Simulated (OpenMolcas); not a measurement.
# Sm²⁺ among point charges: CASSCF levels and susceptibility

Aim: the splitting of the states of Sm²⁺ in the field of 6 point charges, its lowest levels with spin-orbit coupling and its magnetic susceptibility.

Method: state-averaged CASSCF, spin-orbit coupling by RASSI with atomic mean-field integrals. Code: OpenMolcas 26.06.

### 1 What is computed

| Item | Value |
| --- | --- |
| Species | Sm²⁺ (samarium, Z = 62, 60 electrons) |
| Basis | ANO-RCC-VTZP [8s7p5d3f2g1h], 104 functions |
| Scalar Hamiltonian | DKH2, point nucleus |
| Inactive shells | 1s 2s 2p 3s 3p 3d 4s 4p 4d 5s 5p |
| Active space | 6 electrons in 7 orbitals (4f) |
| Some configurations of this space | 4f⁶ |
| Orbitals | optimised for the highest spin of each parity, averaged over all roots |

The outer shells:

4f6
```
4f [↑ ][↑ ][↑ ][↑ ][↑ ][↑ ][  ]
```

The ion sits among 6 point charges of -2 e arranged as a trigonal prism (D3h), 2.99 Å from the ion, with a polar angle of 53.5° against the regular 49.1°.

The work runs as a chain of OpenMolcas steps in one folder; each step below is one input file. Labels, J, g values, rates, χT and fits are worked out afterwards by a script from the matrices that RASSI stores.

### 2 Basis and integrals

Contents of a.inp:

```
&GATEWAY
Coord
1

Sm 0.0 0.0 0.0
Basis=ANO-RCC-VTZP
Group=NoSym
NoMove
AngMom=0.0 0.0 0.0
AMFI
XField
6 Angstrom 0
2.404122 0.000000 1.777723 -2.000000
-1.202061 2.082030 1.777723 -2.000000
-1.202061 -2.082030 1.777723 -2.000000
2.404122 0.000000 -1.777723 -2.000000
-1.202061 2.082030 -1.777723 -2.000000
-1.202061 -2.082030 -1.777723 -2.000000
&SEWARD
```

On the command line:

```
> OMP_NUM_THREADS=1 MOLCAS_MEM=2252 MOLCAS_PROJECT=a pymolcas a.inp > a.log
```

What it wrote:

```text
Basis set label: SM.ANO-RCC...8S7P5D3F2G1H.

      Electronic valence basis set:
      ------------------
      Associated Effective Charge  62.000000 au
      Associated Actual Charge     62.000000 au
      Nuclear Model: Point charge

      Shell  nPrim  nBasis  Cartesian Spherical Contaminant
         s      25       8        X
         p      22       7        X
         d      15       5                 X
         f      11       3                 X
         g       4       2                 X
         h       2       1                 X
                  Relativistic Douglas-Kroll-Hess integrals:
                    - DKH order of Hamiltonian: 2
                    - DKH order of Properties : 0
                  Atomic mean-field integrals
```

### 3 Reference wave functions, septets, 7 roots

Contents of a.inp:

```
&RASSCF
FileOrb=start.orb
Symmetry=1
Spin=7
nActEl=6 0 0
Inactive=27
Ras2=7
CIRoot=7 7 1
SDav=7
CIMx=300
Iter=120 100
PrWF=0.3
OrbListing=Nothing
MaxOrb=0
>>> COPY $Project.JobIph JOB001
```

start.orb holds the contracted functions of the basis, ordered by shell, or the orbitals of the step before.

What it wrote:

```text
Wave function specifications:
      -----------------------------

      Number of closed shell electrons          54
      Number of electrons in active shells       6
      Max number of holes in RAS1 space          0
      Max nr of electrons in RAS3 space          0
      Number of inactive orbitals               27
      Number of active orbitals                  7
      Number of secondary orbitals              70
      Spin quantum number                      3.0
      State symmetry                             1
Orbital specifications:
      -----------------------

      Symmetry species                           1
                                                 a
      Frozen orbitals                            0
      Inactive orbitals                         27
      Active orbitals                            7
      RAS1 orbitals                              0
      RAS2 orbitals                              7
      RAS3 orbitals                              0
      Secondary orbitals                        70
      Deleted orbitals                           0
      Number of basis functions                104
      Number of CSFs                             7
      Number of root(s) required                 7
      Iter CI   SX   CI       RASSCF       Energy    max ROT     max BLB   max BLB  Level Ln srch  Step   QN
          iter iter root      energy       change     param      element    value   shift minimum  type update
 Nr of preliminary CI iterations:   1
      Total energies have been shifted. Add               -10000.00 au
        1   1   15    0  -422.12007394    0.00E+00  -2.69E-02   24  37 1 -6.85E-02*  0.70   0.00    SX    NO
        2   1   14    0  -422.12688978   -6.82E-03*  1.23E-02   17  42 1  3.72E-02*  0.59   0.00    SX    NO
        3   1   14    0  -422.12888299   -1.99E-03* -1.05E-02   22  55 1  2.36E-02*  0.66   0.00    SX    NO
        4   1   14    0  -422.12972459   -8.42E-04*  5.96E-03   19  52 1 -1.62E-02*  0.62   0.00    SX    NO
        5   1   14    0  -422.13006430   -3.40E-04* -2.66E-03   22  55 1  1.07E-02*  0.65   0.61    QN   YES
        6   1   12    0  -422.13032057   -2.56E-04* -1.76E-03   25  51 1  2.07E-03*  0.63   1.08    QN   YES
        7   1   11    0  -422.13033617   -1.56E-05* -1.95E-03   25  51 1  1.06E-03*  0.63   2.12    LS   YES
        8   1   11    0  -422.13034220   -6.03E-06* -8.80E-04   20  53 1 -9.88E-04*  0.63   1.01    QN   YES
        9   1   10    0  -422.13034561   -3.41E-06* -3.76E-04   26  47 1  2.60E-04*  0.63   1.43    LS   YES
       10   1    9    0  -422.13034594   -3.36E-07* -2.21E-04   26  47 1  3.45E-04*  0.63   1.00    QN   YES
       11   1    8    0  -422.13034625   -3.07E-07* -3.02E-04   26  47 1  2.07E-04*  0.63   2.37    LS   YES
       12   1    8    0  -422.13034640   -1.54E-07*  3.35E-05   26  52 1 -5.58E-05   0.63   1.00    QN   YES
       13   1    7    0  -422.13034641   -1.03E-08*  3.54E-05   27  40 1  2.92E-05   0.63   2.00    QN   YES
       14   1    5    0  -422.13034642   -3.72E-09  -6.02E-06   25  56 1 -3.61E-06   0.63   1.04    QN   YES
      Convergence after 14 iterations
       15   1    5    0  -422.13034642   -1.35E-10  -6.02E-06   26  52 1  2.79E-06   0.63   1.04    QN   YES
      Natural orbitals and occupation numbers for root  1
      sym 1:   1.000000   1.000000   1.000000   0.000000   1.000000   1.000000   1.000000
      Natural orbitals and occupation numbers for root  2
      sym 1:   1.000000  -0.000000   1.000000   1.000000   1.000000   1.000000   1.000000
      Natural orbitals and occupation numbers for root  3
      sym 1:  -0.000000   1.000000   1.000000   1.000000   1.000000   1.000000   1.000000
::    RASSCF root number  1 Total energy: -10422.13081381
::    RASSCF root number  2 Total energy: -10422.13081381
::    RASSCF root number  3 Total energy: -10422.13070788
::    RASSCF root number  4 Total energy: -10422.13070788
::    RASSCF root number  5 Total energy: -10422.13057753
::    RASSCF root number  6 Total energy: -10422.12940864
::    RASSCF root number  7 Total energy: -10422.12939537
```

### 4 CASSCF: quintets, 140 roots

Contents of a.inp:

```
&RASSCF
FileOrb=start.orb
Symmetry=1
Spin=5
nActEl=6 0 0
Inactive=27
Ras2=7
CIRoot=140 140 1
SDav=140
CIMx=300
Iter=120 100
PrWF=0.3
OrbListing=Nothing
MaxOrb=0
CIOnly
>>> COPY $Project.JobIph JOB002
```

On the command line:

```
> OMP_NUM_THREADS=1 MOLCAS_MEM=2252 MOLCAS_PROJECT=a pymolcas a.inp > a.log
```

What it wrote:

```text
Wave function specifications:
      -----------------------------

      Number of closed shell electrons          54
      Number of electrons in active shells       6
      Max number of holes in RAS1 space          0
      Max nr of electrons in RAS3 space          0
      Number of inactive orbitals               27
      Number of active orbitals                  7
      Number of secondary orbitals              70
      Spin quantum number                      2.0
      State symmetry                             1
Orbital specifications:
      -----------------------

      Symmetry species                           1
                                                 a
      Frozen orbitals                            0
      Inactive orbitals                         27
      Active orbitals                            7
      RAS1 orbitals                              0
      RAS2 orbitals                              7
      RAS3 orbitals                              0
      Secondary orbitals                        70
      Deleted orbitals                           0
      Number of basis functions                104
      Number of CSFs                           140
      Number of root(s) required               140
      Iter CI   SX   CI       RASSCF       Energy    max ROT     max BLB   max BLB  Level Ln srch  Step   QN
          iter iter root      energy       change     param      element    value   shift minimum  type update
 Nr of preliminary CI iterations:   1
        1   1    0    0-10421.93072132    0.00E+00   0.00E+00   34  68 1 -1.82E-02*  0.00   0.00    SX    NO
      Natural orbitals and occupation numbers for root  1
      sym 1:   0.949878   0.816887   0.820056   0.820017   0.820056   0.816887   0.956219
      Natural orbitals and occupation numbers for root  2
      sym 1:   0.817674   0.879115   0.922887   0.783349   0.775566   0.906305   0.915104
      Natural orbitals and occupation numbers for root  3
      sym 1:   0.878749   0.823383   0.772420   0.906588   0.906790   0.783431   0.928639
::    RASSCF root number  1 Total energy: -10422.03220847
::    RASSCF root number  2 Total energy: -10422.03191487
::    RASSCF root number  3 Total energy: -10422.03191487
::    RASSCF root number  4 Total energy: -10422.03188919
::    RASSCF root number  5 Total energy: -10422.03188919
::    RASSCF root number  6 Total energy: -10422.01830675
::    RASSCF root number  7 Total energy: -10422.01830675
::    RASSCF root number  8 Total energy: -10422.01782506
::    RASSCF root number  9 Total energy: -10422.01777485
::    RASSCF root number 10 Total energy: -10422.01777485
::    RASSCF root number 11 Total energy: -10422.01763442
::    RASSCF root number 12 Total energy: -10422.01763442
::    RASSCF root number 13 Total energy: -10422.01747455
::    RASSCF root number 14 Total energy: -10422.01747455
::    RASSCF root number 15 Total energy: -10422.01746541
::    RASSCF root number 16 Total energy: -10422.01739685
::    RASSCF root number 17 Total energy: -10422.01722169
::    RASSCF root number 18 Total energy: -10422.01722169
::    RASSCF root number 19 Total energy: -10422.01712806
::    RASSCF root number 20 Total energy: -10422.01712266
::    RASSCF root number 21 Total energy: -10422.01708644
::    RASSCF root number 22 Total energy: -10422.01708644
::    RASSCF root number 23 Total energy: -10422.01267718
::    RASSCF root number 24 Total energy: -10422.01267718
::    RASSCF root number 25 Total energy: -10422.01267505
::    RASSCF root number 26 Total energy: -10422.01252646
::    RASSCF root number 27 Total energy: -10422.01252646
::    RASSCF root number 28 Total energy: -10422.01251332
::    RASSCF root number 29 Total energy: -10422.01243817
::    RASSCF root number 30 Total energy: -10422.01190222
```

CIOnly: the orbitals of an earlier block are kept, and only the CI is solved.

### 5 CASSCF: triplets, 162 roots

Contents of a.inp:

```
&RASSCF
FileOrb=start.orb
Symmetry=1
Spin=3
nActEl=6 0 0
Inactive=27
Ras2=7
CIRoot=162 162 1
SDav=588
CIMx=300
Iter=120 100
PrWF=0.3
OrbListing=Nothing
MaxOrb=0
CIOnly
>>> COPY $Project.JobIph JOB003
```

What it wrote:

```text
Wave function specifications:
      -----------------------------

      Number of closed shell electrons          54
      Number of electrons in active shells       6
      Max number of holes in RAS1 space          0
      Max nr of electrons in RAS3 space          0
      Number of inactive orbitals               27
      Number of active orbitals                  7
      Number of secondary orbitals              70
      Spin quantum number                      1.0
      State symmetry                             1
Orbital specifications:
      -----------------------

      Symmetry species                           1
                                                 a
      Frozen orbitals                            0
      Inactive orbitals                         27
      Active orbitals                            7
      RAS1 orbitals                              0
      RAS2 orbitals                              7
      RAS3 orbitals                              0
      Secondary orbitals                        70
      Deleted orbitals                           0
      Number of basis functions                104
      Number of CSFs                           588
      Number of root(s) required               162
      Iter CI   SX   CI       RASSCF       Energy    max ROT     max BLB   max BLB  Level Ln srch  Step   QN
          iter iter root      energy       change     param      element    value   shift minimum  type update
 Nr of preliminary CI iterations:   1
        1   1    0    0-10421.92443695    0.00E+00   0.00E+00   34  68 1 -2.00E-02*  0.00   0.00    SX    NO
      Natural orbitals and occupation numbers for root  1
      sym 1:   0.833029   0.849507   0.856114   0.859795   0.863956   0.847902   0.889696
      Natural orbitals and occupation numbers for root  2
      sym 1:   0.833103   0.847720   0.864365   0.849721   0.855683   0.859763   0.889646
      Natural orbitals and occupation numbers for root  3
      sym 1:   0.855009   0.850767   0.855009   0.842233   0.846839   0.850767   0.899375
::    RASSCF root number  1 Total energy: -10421.94877591
::    RASSCF root number  2 Total energy: -10421.94877591
::    RASSCF root number  3 Total energy: -10421.94876319
::    RASSCF root number  4 Total energy: -10421.94393079
::    RASSCF root number  5 Total energy: -10421.94392889
::    RASSCF root number  6 Total energy: -10421.94392557
::    RASSCF root number  7 Total energy: -10421.94392557
::    RASSCF root number  8 Total energy: -10421.94386185
::    RASSCF root number  9 Total energy: -10421.94386185
::    RASSCF root number 10 Total energy: -10421.94381459
::    RASSCF root number 11 Total energy: -10421.94381459
::    RASSCF root number 12 Total energy: -10421.94375319
::    RASSCF root number 13 Total energy: -10421.94375319
::    RASSCF root number 14 Total energy: -10421.94364604
::    RASSCF root number 15 Total energy: -10421.94360285
::    RASSCF root number 16 Total energy: -10421.94349905
::    RASSCF root number 17 Total energy: -10421.94349905
::    RASSCF root number 18 Total energy: -10421.94340244
::    RASSCF root number 19 Total energy: -10421.94340244
::    RASSCF root number 20 Total energy: -10421.94336215
::    RASSCF root number 21 Total energy: -10421.94315352
::    RASSCF root number 22 Total energy: -10421.94314272
::    RASSCF root number 23 Total energy: -10421.94314272
::    RASSCF root number 24 Total energy: -10421.94312742
::    RASSCF root number 25 Total energy: -10421.94312742
::    RASSCF root number 26 Total energy: -10421.94312164
::    RASSCF root number 27 Total energy: -10421.94006569
::    RASSCF root number 28 Total energy: -10421.94006503
::    RASSCF root number 29 Total energy: -10421.93991941
::    RASSCF root number 30 Total energy: -10421.93990135
```

CIOnly: the orbitals of an earlier block are kept, and only the CI is solved.

### 6 Reference wave functions, singlets, 162 roots

Contents of a.inp:

```
&RASSCF
FileOrb=start.orb
Symmetry=1
Spin=1
nActEl=6 0 0
Inactive=27
Ras2=7
CIRoot=162 162 1
SDav=490
CIMx=300
Iter=120 100
PrWF=0.3
OrbListing=Nothing
MaxOrb=0
CIOnly
>>> COPY $Project.JobIph JOB004
```

What it wrote:

```text
Wave function specifications:
      -----------------------------

      Number of closed shell electrons          54
      Number of electrons in active shells       6
      Max number of holes in RAS1 space          0
      Max nr of electrons in RAS3 space          0
      Number of inactive orbitals               27
      Number of active orbitals                  7
      Number of secondary orbitals              70
      Spin quantum number                      0.0
      State symmetry                             1
Orbital specifications:
      -----------------------

      Symmetry species                           1
                                                 a
      Frozen orbitals                            0
      Inactive orbitals                         27
      Active orbitals                            7
      RAS1 orbitals                              0
      RAS2 orbitals                              7
      RAS3 orbitals                              0
      Secondary orbitals                        70
      Deleted orbitals                           0
      Number of basis functions                104
      Number of CSFs                           490
      Number of root(s) required               162
      Iter CI   SX   CI       RASSCF       Energy    max ROT     max BLB   max BLB  Level Ln srch  Step   QN
          iter iter root      energy       change     param      element    value   shift minimum  type update
 Nr of preliminary CI iterations:   1
        1   1    0    0-10421.87742136    0.00E+00   0.00E+00   34  68 1 -2.41E-02*  0.00   0.00    SX    NO
      Natural orbitals and occupation numbers for root  1
      sym 1:   0.838831   0.851361   0.859639   0.851360   0.859639   0.853568   0.885603
      Natural orbitals and occupation numbers for root  2
      sym 1:   0.661461   0.764636   0.661461   1.171346   0.914123   0.764636   1.062337
      Natural orbitals and occupation numbers for root  3
      sym 1:   0.659466   0.763528   0.659466   1.173331   0.940045   0.763528   1.040636
::    RASSCF root number  1 Total energy: -10421.91113883
::    RASSCF root number  2 Total energy: -10421.90739638
::    RASSCF root number  3 Total energy: -10421.90739314
::    RASSCF root number  4 Total energy: -10421.90738316
::    RASSCF root number  5 Total energy: -10421.90738316
::    RASSCF root number  6 Total energy: -10421.90734977
::    RASSCF root number  7 Total energy: -10421.90734977
::    RASSCF root number  8 Total energy: -10421.90731113
::    RASSCF root number  9 Total energy: -10421.90731113
::    RASSCF root number 10 Total energy: -10421.90725701
::    RASSCF root number 11 Total energy: -10421.90725701
::    RASSCF root number 12 Total energy: -10421.90718470
::    RASSCF root number 13 Total energy: -10421.90718237
::    RASSCF root number 14 Total energy: -10421.90714800
::    RASSCF root number 15 Total energy: -10421.90709642
::    RASSCF root number 16 Total energy: -10421.90697403
::    RASSCF root number 17 Total energy: -10421.90697403
::    RASSCF root number 18 Total energy: -10421.90683816
::    RASSCF root number 19 Total energy: -10421.90683816
::    RASSCF root number 20 Total energy: -10421.90677051
::    RASSCF root number 21 Total energy: -10421.90649438
::    RASSCF root number 22 Total energy: -10421.90645544
::    RASSCF root number 23 Total energy: -10421.90645544
::    RASSCF root number 24 Total energy: -10421.90640140
::    RASSCF root number 25 Total energy: -10421.90640140
::    RASSCF root number 26 Total energy: -10421.90638021
::    RASSCF root number 27 Total energy: -10421.90209226
::    RASSCF root number 28 Total energy: -10421.90209226
::    RASSCF root number 29 Total energy: -10421.90189812
::    RASSCF root number 30 Total energy: -10421.90187996
```

CIOnly: the orbitals of an earlier block are kept, and only the CI is solved.

(Continued in part 2 of 2.)

Run time: the OpenMolcas run behind this took 2 min (wall time) on one thread of Arm Neoverse V1. The host was shared with other jobs.
